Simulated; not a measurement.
# TiCo2: scans of the energy surface, part 2 of 2

This session takes TiCo2 and sets out to get the zone-centre phonons and freeze in mode 1 at growing amplitude.

DFT PBEsol, scalar-relativistic, plane waves, PAW.

## 8. x = 0.100 Å

The input, input.yaml:

```yaml
crystal:
  lattice:
    - [0.0, 3.2763183196, 3.2763183196]
    - [3.2763183196, 0.0, 3.2763183196]
    - [3.2763183196, 3.2763183196, 0.0]
  atoms:
    - { symbol: Ti, position: [0.5, 0.5, 0.5] }
    - { symbol: Ti, position: [0.75, 0.75, 0.75] }
    - { symbol: Co, position: [0.1125394192, 0.1125394192, 0.1499211615] }
    - { symbol: Co, position: [0.625, 0.125, 0.1125394192] }
    - { symbol: Co, position: [0.1374605808, 0.1374605808, 0.625] }
    - { symbol: Co, position: [0.125, 0.625, 0.1125394192] }
basis:
  ecutwfc: 420
kpoints:
  mp_grid: { grid: [12, 12, 12] }
hamiltonian:
  xc: pbesol
scf:
  occupations: { method: gaussian, width: 0.15 }
output:
  forces: true
  stress: true
  eigenvalues: true
```

Command:

```sh
> dft run input.yaml --threads 2 --pin off --max-ram 5120MiB --backend cpu --events-out ev --progress --plain --runs-dir out
```

Log (excerpt; [...] marks lines left out):

```text
Warning: RAYON_NUM_THREADS=2 ignored (pool sized by the plan → 2); use --threads N
[...]
Pseudopotentials: kind: paw
Pseudopotential: Ti, paw, valence charge 12, recommended cutoff 420 eV (normal), Ti.paw
Pseudopotential: Co, paw, valence charge 17, recommended cutoff 420 eV (normal), Co.paw
Functional definition: PBEsol
[...]
Crystal: 6 atoms, lattice volume = 70.338 Å³
Basis set: ecut = 420 eV, 1363 PW (Γ), exchange–correlation on 64×64×64 points (8 copies of the dense FFT grid, shifted against one another)
Bands: 56, of which v1, the nominal top of the filled ones, is band 46 counted from 1 (45 counted from 0)
Symmetry: 4 space group operations
Space group: Ima2 (ITA 46), of the structure as read, at distance tolerance 4.1e-5 Å
k-points: 280 of 1728 (time reversal used)
[...]
SCF iter   1: F=—  HF=-25321.947396 eV  |F-HF|=—  |Δ(HF+E_count)|=         —  Δρ=2.86e-2  dr2=3.76e-1  ethr=1.77e-3  ⟨swp⟩=3.7  Hψ=44561  notcnv=0
[...]
SCF iter   8: F=-25321.912428 eV  HF=-25321.912428 eV  |F-HF|=9.56e-9  |Δ(HF+E_count)|=   8.21e-9  Δρ=4.89e-6  dr2=1.44e-8  ethr=1.09e-10  ⟨swp⟩=7.6  Hψ=50693  notcnv=0
[...]
SCF converged after 8 iterations
Free energy (F): -25321.912428 eV
[...]
E sigma→0 (E₀):  -25321.865998 eV
Entropy (-TS):   -0.092860 eV (-15.477 meV/atom)
Fermi energy:    18.278881 eV
[...]
--- Forces (eV/Å), atoms counted from 1 ---
  atom   1  Ti     0.00121340     0.00121340    -0.02915764
  atom   2  Ti     0.00121340     0.00121340     0.02915764
  atom   3  Co    -0.01146113    -0.01146113     0.01049720
  atom   4  Co     0.01024688     0.01024688     0.00000000
  atom   5  Co    -0.01146113    -0.01146113    -0.01049720
  atom   6  Co     0.01024688     0.01024688    -0.00000000
[...]
--- Stress (GPa, compression-positive) ---
        0.064635       0.109965      -0.000000
        0.109965       0.064635       0.000000
        0.000000       0.000000      -0.116363
  P = ⅓ Tr σ = 0.0043 GPa (0.043 kbar)
--- Band table (eV; the first three rows and the last of 280) ---
[...]
```

It took 56 s on 2 threads of Arm Neoverse V1, shared host; peak memory 0.97 GiB.

## 9. At x = 0.350 Å

The input, input.yaml:

```yaml
crystal:
  lattice:
    - [0.0, 3.2763183196, 3.2763183196]
    - [3.2763183196, 0.0, 3.2763183196]
    - [3.2763183196, 3.2763183196, 0.0]
  atoms:
    - { symbol: Ti, position: [0.5, 0.5, 0.5] }
    - { symbol: Ti, position: [0.75, 0.75, 0.75] }
    - { symbol: Co, position: [0.0813879673, 0.0813879673, 0.2122240654] }
    - { symbol: Co, position: [0.625, 0.125, 0.0813879673] }
    - { symbol: Co, position: [0.1686120327, 0.1686120327, 0.625] }
    - { symbol: Co, position: [0.125, 0.625, 0.0813879673] }
basis:
  ecutwfc: 420
kpoints:
  mp_grid: { grid: [12, 12, 12] }
hamiltonian:
  xc: pbesol
scf:
  occupations: { method: gaussian, width: 0.15 }
output:
  forces: true
  stress: true
  eigenvalues: true
```

Command:

```sh
> dft run input.yaml --threads 2 --pin off --max-ram 5120MiB --backend cpu --events-out ev --progress --plain --runs-dir out
```

Log (excerpt; [...] marks lines left out):

```text
[...]
SCF converged after 8 iterations
Free energy (F): -25321.680069 eV
[...]
E sigma→0 (E₀):  -25321.641861 eV
Entropy (-TS):   -0.076417 eV (-12.736 meV/atom)
Fermi energy:    18.164354 eV
[...]
--- Forces (eV/Å), atoms counted from 1 ---
  atom   1  Ti     0.04526476     0.04526476     0.03677964
  atom   2  Ti     0.04526476     0.04526476    -0.03677964
  atom   3  Co    -0.42234199    -0.42234199     0.66926222
  atom   4  Co     0.37707516     0.37707516     0.00000000
  atom   5  Co    -0.42234199    -0.42234199    -0.66926222
  atom   6  Co     0.37707516     0.37707516    -0.00000000
[...]
--- Stress (GPa, compression-positive) ---
       -0.218582      -1.018531       0.000000
       -1.018531      -0.218582       0.000000
        0.000000       0.000000       0.488562
  P = ⅓ Tr σ = 0.0171 GPa (0.171 kbar)
--- Band table (eV; the first three rows and the last of 280) ---
[...]
```

It took 56 s on 2 threads of Arm Neoverse V1, shared host; peak memory 0.97 GiB.

## 10. Point x = 0.250 Å

The input, input.yaml:

```yaml
crystal:
  lattice:
    - [0.0, 3.2763183196, 3.2763183196]
    - [3.2763183196, 0.0, 3.2763183196]
    - [3.2763183196, 3.2763183196, 0.0]
  atoms:
    - { symbol: Ti, position: [0.5, 0.5, 0.5] }
    - { symbol: Ti, position: [0.75, 0.75, 0.75] }
    - { symbol: Co, position: [0.0938485481, 0.0938485481, 0.1873029038] }
    - { symbol: Co, position: [0.625, 0.125, 0.0938485481] }
    - { symbol: Co, position: [0.1561514519, 0.1561514519, 0.625] }
    - { symbol: Co, position: [0.125, 0.625, 0.0938485481] }
basis:
  ecutwfc: 420
kpoints:
  mp_grid: { grid: [12, 12, 12] }
hamiltonian:
  xc: pbesol
scf:
  occupations: { method: gaussian, width: 0.15 }
output:
  forces: true
  stress: true
  eigenvalues: true
```

Command:

```sh
> dft run input.yaml --threads 2 --pin off --max-ram 5120MiB --backend cpu --events-out ev --progress --plain --runs-dir out
```

Log (excerpt; [...] marks lines left out):

```text
Warning: RAYON_NUM_THREADS=2 ignored (pool sized by the plan → 2); use --threads N
[...]
[... 4 set-up lines as earlier in the session ...]
[...]
Crystal: 6 atoms, lattice volume = 70.338 Å³
Basis set: ecut = 420 eV, 1363 PW (Γ), exchange–correlation on 64×64×64 points (8 copies of the dense FFT grid, shifted against one another)
Bands: 56, of which v1, the nominal top of the filled ones, is band 46 counted from 1 (45 counted from 0)
[... 2 set-up lines as earlier in the session ...]
k-points: 280 of 1728 (time reversal used)
[...]
SCF iter   1: F=—  HF=-25321.889639 eV  |F-HF|=—  |Δ(HF+E_count)|=         —  Δρ=3.35e-2  dr2=5.74e-1  ethr=1.77e-3  ⟨swp⟩=3.4  Hψ=44548  notcnv=0
[...]
SCF iter   8: F=-25321.847094 eV  HF=-25321.847094 eV  |F-HF|=3.33e-8  |Δ(HF+E_count)|=   3.29e-8  Δρ=8.29e-6  dr2=4.52e-8  ethr=1.09e-10  ⟨swp⟩=7.8  Hψ=61744  notcnv=0
[...]
SCF converged after 8 iterations
Free energy (F): -25321.847094 eV
[...]
E sigma→0 (E₀):  -25321.804029 eV
Entropy (-TS):   -0.086130 eV (-14.355 meV/atom)
Fermi energy:    18.217983 eV
[...]
--- Forces (eV/Å), atoms counted from 1 ---
  atom   1  Ti     0.01894479     0.01894479    -0.07642400
  atom   2  Ti     0.01894479     0.01894479     0.07642400
  atom   3  Co    -0.19530898    -0.19530898     0.25662071
  atom   4  Co     0.17636075     0.17636075     0.00000000
  atom   5  Co    -0.19530898    -0.19530898    -0.25662071
  atom   6  Co     0.17636075     0.17636075     0.00000000
[...]
--- Stress (GPa, compression-positive) ---
       -0.166708       0.017247      -0.000000
        0.017247      -0.166708       0.000000
        0.000000       0.000000      -0.285121
  P = ⅓ Tr σ = -0.2062 GPa (-2.062 kbar)
--- Band table (eV; the first three rows and the last of 280) ---
[...]
```

Wall time 55 s (2 threads of Arm Neoverse V1, shared host); peak memory 0.97 GiB.

## 11. Point x = 0.150 Å

The input, input.yaml:

```yaml
crystal:
  lattice:
    - [0.0, 3.2763183196, 3.2763183196]
    - [3.2763183196, 0.0, 3.2763183196]
    - [3.2763183196, 3.2763183196, 0.0]
  atoms:
    - { symbol: Ti, position: [0.5, 0.5, 0.5] }
    - { symbol: Ti, position: [0.75, 0.75, 0.75] }
    - { symbol: Co, position: [0.1063091288, 0.1063091288, 0.1623817423] }
    - { symbol: Co, position: [0.625, 0.125, 0.1063091288] }
    - { symbol: Co, position: [0.1436908712, 0.1436908712, 0.625] }
    - { symbol: Co, position: [0.125, 0.625, 0.1063091288] }
basis:
  ecutwfc: 420
kpoints:
  mp_grid: { grid: [12, 12, 12] }
hamiltonian:
  xc: pbesol
scf:
  occupations: { method: gaussian, width: 0.15 }
output:
  forces: true
  stress: true
  eigenvalues: true
```

Command:

```sh
> dft run input.yaml --threads 2 --pin off --max-ram 5120MiB --backend cpu --events-out ev --progress --plain --runs-dir out
```

Log (excerpt; [...] marks lines left out):

```text
[...]
SCF converged after 8 iterations
Free energy (F): -25321.905619 eV
[...]
E sigma→0 (E₀):  -25321.859670 eV
Entropy (-TS):   -0.091897 eV (-15.316 meV/atom)
Fermi energy:    18.264213 eV
[...]
--- Forces (eV/Å), atoms counted from 1 ---
  atom   1  Ti     0.00431414     0.00431414    -0.05668185
  atom   2  Ti     0.00431414     0.00431414     0.05668185
  atom   3  Co    -0.04836167    -0.04836167     0.05566988
  atom   4  Co     0.04404534     0.04404534     0.00000000
  atom   5  Co    -0.04836167    -0.04836167    -0.05566988
  atom   6  Co     0.04404534     0.04404534    -0.00000000
[...]
--- Stress (GPa, compression-positive) ---
        0.010557       0.199843       0.000000
        0.199843       0.010557       0.000000
       -0.000000       0.000000      -0.286079
  P = ⅓ Tr σ = -0.0883 GPa (-0.883 kbar)
--- Band table (eV; the first three rows and the last of 280) ---
[...]
```

Wall time 55 s (2 threads of Arm Neoverse V1, shared host); peak memory 0.97 GiB.

## 12. Point x = 0.050 Å

The input, input.yaml:

```yaml
crystal:
  lattice:
    - [0.0, 3.2763183196, 3.2763183196]
    - [3.2763183196, 0.0, 3.2763183196]
    - [3.2763183196, 3.2763183196, 0.0]
  atoms:
    - { symbol: Ti, position: [0.5, 0.5, 0.5] }
    - { symbol: Ti, position: [0.75, 0.75, 0.75] }
    - { symbol: Co, position: [0.1187697096, 0.1187697096, 0.1374605808] }
    - { symbol: Co, position: [0.625, 0.125, 0.1187697096] }
    - { symbol: Co, position: [0.1312302904, 0.1312302904, 0.625] }
    - { symbol: Co, position: [0.125, 0.625, 0.1187697096] }
basis:
  ecutwfc: 420
kpoints:
  mp_grid: { grid: [12, 12, 12] }
hamiltonian:
  xc: pbesol
scf:
  occupations: { method: gaussian, width: 0.15 }
output:
  forces: true
  stress: true
  eigenvalues: true
```

Command:

```sh
> dft run input.yaml --threads 2 --pin off --max-ram 5120MiB --backend cpu --events-out ev --progress --plain --runs-dir out
```

Log (excerpt; [...] marks lines left out):

```text
Warning: RAYON_NUM_THREADS=2 ignored (pool sized by the plan → 2); use --threads N
[...]
[... 4 set-up lines as earlier in the session ...]
[...]
Crystal: 6 atoms, lattice volume = 70.338 Å³
Basis set: ecut = 420 eV, 1363 PW (Γ), exchange–correlation on 64×64×64 points (8 copies of the dense FFT grid, shifted against one another)
Bands: 56, of which v1, the nominal top of the filled ones, is band 46 counted from 1 (45 counted from 0)
[... 2 set-up lines as earlier in the session ...]
k-points: 280 of 1728 (time reversal used)
[...]
SCF iter   1: F=—  HF=-25321.946881 eV  |F-HF|=—  |Δ(HF+E_count)|=         —  Δρ=2.74e-2  dr2=3.33e-1  ethr=1.77e-3  ⟨swp⟩=3.7  Hψ=44569  notcnv=0
[...]
SCF iter   8: F=-25321.912952 eV  HF=-25321.912952 eV  |F-HF|=5.97e-9  |Δ(HF+E_count)|=   1.04e-8  Δρ=2.87e-6  dr2=7.72e-9  ethr=1.09e-10  ⟨swp⟩=7.7  Hψ=51014  notcnv=0
[...]
SCF converged after 8 iterations
Free energy (F): -25321.912952 eV
[...]
E sigma→0 (E₀):  -25321.866380 eV
Entropy (-TS):   -0.093146 eV (-15.524 meV/atom)
Fermi energy:    18.287143 eV
[...]
--- Forces (eV/Å), atoms counted from 1 ---
  atom   1  Ti     0.00013852     0.00013852    -0.00778584
  atom   2  Ti     0.00013852     0.00013852     0.00778584
  atom   3  Co     0.00163997     0.00163997    -0.00475024
  atom   4  Co    -0.00177863    -0.00177863     0.00000000
  atom   5  Co     0.00163997     0.00163997     0.00475024
  atom   6  Co    -0.00177863    -0.00177863    -0.00000000
[...]
--- Stress (GPa, compression-positive) ---
        0.093484       0.029197       0.000000
        0.029197       0.093484       0.000000
        0.000000       0.000000       0.040333
  P = ⅓ Tr σ = 0.0758 GPa (0.758 kbar)
--- Band table (eV; the first three rows and the last of 280) ---
[...]
```

It took 57 s on 2 threads of Arm Neoverse V1, shared host; peak memory 0.97 GiB.

## 13. All points together

The scan, with free energies counted from the undisturbed cell:

```
 x (Å)  ΔE (meV/cell)  force along the mode (eV/Å)  pressure (GPa)
-0.400          372.8                        3.229             0.4
-0.200           26.4                        0.561            -0.2
 0.000            0.0                        0.000             0.1
 0.050           -0.5                        0.013             0.1
 0.100            0.0                       -0.053             0.0
 0.150            6.8                       -0.242            -0.1
 0.250           65.3                       -1.026            -0.2
 0.300          131.6                       -1.649            -0.2
 0.350          232.4                       -2.398             0.0
```

Not run, since symmetry makes them alike: 0.400 repeats -0.400, -0.300 repeats 0.300, 0.200 repeats -0.200, -0.100 repeats 0.100. Energy, pressure and gap are the same there.

## 14. Results

The summary covers parts 1 to 2.

| quantity | value |
| --- | --- |
| modes | 18 from 31i to 393 cm⁻¹ |
| harmonic wavenumber of the mode (freezing in a mode) | 31i cm⁻¹ |
| the same from the force at an amplitude of 0.050 Å (freezing in a mode) | 22i cm⁻¹ |
| lowest sampled point (freezing in a mode) | 0.5 meV/cell below the start, at x = 0.050 Å |

**Reading.** 3 modes are unstable at this geometry, the strongest at 31i cm⁻¹. Freezing in a mode: the force at the smallest amplitude gives 22i cm⁻¹ against 31i cm⁻¹ from the phonon run; the difference shows that the curve is already anharmonic at that amplitude. As the imaginary wavenumber says, the energy falls along the mode, by 0.5 meV/cell at x = 0.050 Å, the lowest sampled point, and is higher at the next one; the true minimum lies between sampled points and is somewhat deeper. Cell and other modes are frozen, so the relaxed gain would be larger. Spin polarisation is off in the runs that give these values; a magnetic solution could lie lower.
